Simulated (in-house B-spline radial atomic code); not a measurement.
**Mn: ionisation energy by several methods**

Wanted: one ionisation energy, Mn to configuration [Ar] 3d5 4s1, up the ladder of functionals.

Program: in-house B-spline radial atomic code version 1. Level of theory: scalar-relativistic (X2C), several functionals, spin-polarised; spherical all-electron atom at the radial basis limit. These are calculated values, not measurements, unless marked.

## Step 1: The atom as given

```
element       : manganese (Z = 25)
charge        : 0
electrons     : 25
configuration : [Ar] 3d5 4s2
nucleus       : Fermi, rms radius 3.706 fm
```

Outer shells as boxes (Hund's rule):

[Ar] 3d5 4s2
```
[Ar] core
3d [↑ ][↑ ][↑ ][↑ ][↑ ]
4s [↑↓]
```

Where spins are not typed, each open shell is filled with up spins first.

## Step 2: PBEsol, a GGA

The run's settings:

```ini
Z = 25
electrons = 25.0
configuration = [Ar] 3d5 4s2
hamiltonian = x2c
method = pbesol
spin_polarised = True
nucleus = fermi
rms_radius = 3.7057
mass_number = 55
atomic_mass = 54.93804304
speed_of_light = 137.035999084
```

## Step 3: r2SCAN, a meta-GGA

The settings differ from step 2 so:

```diff
@@ -4,3 +4,3 @@
 hamiltonian = x2c
-method = pbesol
+method = r2scan
 spin_polarised = True
```

## Step 4: LC-ωPBE, a range-separated hybrid

The settings differ from step 3 so:

```diff
@@ -4,3 +4,3 @@
 hamiltonian = x2c
-method = r2scan
+method = lc_wpbe
 spin_polarised = True
```

## Step 5: Hartree-Fock

The settings differ from step 4 so:

```diff
@@ -4,3 +4,3 @@
 hamiltonian = x2c
-method = lc_wpbe
+method = hf
 spin_polarised = True
```

## Step 6: M06-2X, a global hybrid

The settings differ from step 5 so:

```diff
@@ -4,3 +4,3 @@
 hamiltonian = x2c
-method = hf
+method = m062x
 spin_polarised = True
```

## Step 7: PBE, a GGA

The settings differ from step 6 so:

```diff
@@ -4,3 +4,3 @@
 hamiltonian = x2c
-method = m062x
+method = pbe,pbe
 spin_polarised = True
```

## Step 8: r2SCAN0, a global hybrid

The settings differ from step 7 so:

```diff
@@ -4,3 +4,3 @@
 hamiltonian = x2c
-method = pbe,pbe
+method = r2scan0
 spin_polarised = True
```

## Step 9: exchange-only LDA

The settings differ from step 8 so:

```diff
@@ -4,3 +4,3 @@
 hamiltonian = x2c
-method = r2scan0
+method = lda,
 spin_polarised = True
```

## Step 10: BP86, a GGA

The settings differ from step 9 so:

```diff
@@ -4,3 +4,3 @@
 hamiltonian = x2c
-method = lda,
+method = b88,p86
 spin_polarised = True
```

## Step 11: revTPSS, a meta-GGA

The settings differ from step 10 so:

```diff
@@ -4,3 +4,3 @@
 hamiltonian = x2c
-method = b88,p86
+method = revtpss,revtpss
 spin_polarised = True
```

**Question.** The tabulated ionisation energy is 7.43404 ± 1.2e-06 eV (measured; NIST Atomic Spectra Database). What does each method give, and which comes nearest?

The runs gave:

| method | rung | total energy (hartree) | ΔSCF (eV) | −ε highest (eV) | ΔSCF less tabulated (eV) |
| --- | --- | --- | --- | --- | --- |
| exchange-only LDA | LDA | -1154.0911 | 6.059 | 3.522 (4s down) | -1.375 |
| PBEsol | GGA | -1157.1959 | 7.184 | 4.465 (4s down) | -0.250 |
| PBE | GGA | -1158.3381 | 7.234 | 4.462 (4s down) | -0.200 |
| BP86 | GGA | -1158.7483 | 7.455 | 4.636 (4s down) | +0.021 |
| r2SCAN | meta-GGA | -1158.5427 | 6.944 | 4.554 (4s down) | -0.490 |
| revTPSS | meta-GGA | -1158.2379 | 7.110 | 4.489 (4s down) | -0.324 |
| M06-2X | global hybrid | -1158.6007 | 8.099 | 6.019 (4s down) | +0.665 |
| r2SCAN0 | global hybrid | -1158.5214 | 6.957 | 5.177 (4s down) | -0.477 |
| LC-ωPBE | range-separated hybrid | -1158.3830 | 6.978 | 7.076 (4s down) | -0.456 |
| Hartree-Fock | Hartree-Fock | -1157.4075 | 6.021 | 6.200 (4s down) | -1.413 |

**Reading.** The tabulated ionisation energy is 7.43404 ± 1.2e-06 eV (measured; NIST Atomic Spectra Database). BP86 comes nearest (+0.021 eV) and Hartree-Fock is farthest (-1.413 eV, 19 %). Mean absolute error by rung (exchange-only levels left out): GGA 0.16 eV, meta-GGA 0.41 eV, global hybrid 0.57 eV, range-separated hybrid 0.46 eV, Hartree-Fock 1.41 eV. Relativistic terms that these runs lack can be as large as the gaps between close methods, so the nearest may be so by luck. PBE is off by -0.200 eV. For the semilocal functionals minus the highest level recovers only 58 to 66 % of their own ΔSCF value, a mark of self-interaction.

**Sources of the measured values.**

NIST Atomic Spectra Database reports: ionisation energy of Mn 7.43404 eV.

Time and hardware: 10 timed runs behind this took 0.46 to 3.2 s of wall time each (median 0.78 s), on one thread (processor not recorded).
